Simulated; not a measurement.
# Cs2AgBiBr6: one candidate structure

Aim: relax Cs2AgBiBr6 from this start, structure reported for this formula (Fm-3m, No. 225), and see where it ends.

Computed with an electronic-structure code (DFT r2SCAN, scalar-relativistic, plane waves, PAW, unless a step's input says otherwise).

**1. The structure to begin with**

It takes space group Fm-3m (No. 225, cubic). Conventional cell: a = 11.232 Å, b = 11.232 Å, c = 11.232 Å, α = 90.00°, β = 90.00°, γ = 90.00°. Cs (site symmetry -43m) is surrounded by 12 Br at 3.97 Å. Ag (site symmetry m-3m) has 6 Br at 2.80 Å in its first shell of neighbours. Bi (site symmetry m-3m) is surrounded by 6 Br at 2.81 Å. Br (site symmetry 4mm) is surrounded by 1 Ag at 2.80 Å and 1 Bi at 2.81 Å and 4 Cs at 3.97 Å.

As a file:

```
CELL_PARAMETERS angstrom
0.00000 5.61610 5.61610
5.61610 0.00000 5.61610
5.61610 5.61610 0.00000
ATOMIC_POSITIONS crystal
Cs 0.25000 0.25000 0.25000
Cs 0.75000 0.75000 0.75000
Ag 0.50000 0.50000 0.50000
Bi 0.00000 0.00000 0.00000
Br 0.25055 0.74945 0.25055
Br 0.25055 0.74945 0.74945
Br 0.74945 0.25055 0.74945
Br 0.74945 0.25055 0.25055
Br 0.25055 0.25055 0.74945
Br 0.74945 0.74945 0.25055
```

**2. Quick check of gap, pressure and forces**

File input.yaml:

```yaml
crystal:
  lattice:
    - [0.0, 5.6161, 5.6161]
    - [5.6161, 0.0, 5.6161]
    - [5.6161, 5.6161, 0.0]
  atoms:
    - { symbol: Cs, position: [0.25, 0.25, 0.25] }
    - { symbol: Cs, position: [0.75, 0.75, 0.75] }
    - { symbol: Ag, position: [0.5, 0.5, 0.5] }
    - { symbol: Bi, position: [0.0, 0.0, 0.0] }
    - { symbol: Br, position: [0.25055, 0.74945, 0.25055] }
    - { symbol: Br, position: [0.25055, 0.74945, 0.74945] }
    - { symbol: Br, position: [0.74945, 0.25055, 0.74945] }
    - { symbol: Br, position: [0.74945, 0.25055, 0.25055] }
    - { symbol: Br, position: [0.25055, 0.25055, 0.74945] }
    - { symbol: Br, position: [0.74945, 0.74945, 0.25055] }
basis:
  ecutwfc: 500
kpoints:
  mp_grid: { grid: [4, 4, 4] }
hamiltonian:
  xc: r2scan
scf:
  occupations: { method: gaussian, width: 0.1 }
  lower_state_search: "off"
output:
  forces: true
  stress: true
  eigenvalues: true
```

On the command line:

```bash
> dft run input.yaml --threads 1 --pin off --max-ram 2560MiB --backend cpu --events-out ev --progress --plain --runs-dir out
```

Output, shortened:

```text
[...]
SCF converged after 7 iterations
Free energy (F): -48157.052612 eV
[...]
E sigma→0 (E₀):  -48157.052612 eV
Fermi energy:    5.020195 eV
[...]
--- Forces (eV/Å), atoms counted from 1 ---
  atom   1  Cs    -0.00000000    -0.00000000     0.00000000
  atom   2  Cs    -0.00000000    -0.00000000    -0.00000000
  atom   3  Ag     0.00000000    -0.00000000     0.00000000
  atom   4  Bi    -0.00000000     0.00000000    -0.00000000
  atom   5  Br     0.00000000     0.24061152     0.00000000
  atom   6  Br    -0.24061152     0.00000000    -0.00000000
  atom   7  Br     0.00000000    -0.24061152     0.00000000
  atom   8  Br     0.24061152    -0.00000000    -0.00000000
[...]
--- Stress (GPa, compression-positive) ---
        1.013993      -0.000000      -0.000000
        0.000000       1.013993       0.000000
        0.000000      -0.000000       1.013993
  P = ⅓ Tr σ = 1.0140 GPa (10.140 kbar)
--- Band table (eV; the first three rows and the last of 8) ---
[...]
```

It took 30 s on 1 thread of Oxide Virtual Turin-like (Zen 5), shared host; peak memory 1.6 GiB.

From the probe: pressure 1.0 GPa, largest force 0.24 eV/Å, gap on this mesh 1.67 eV.

(Continued in part 2 of 3.)
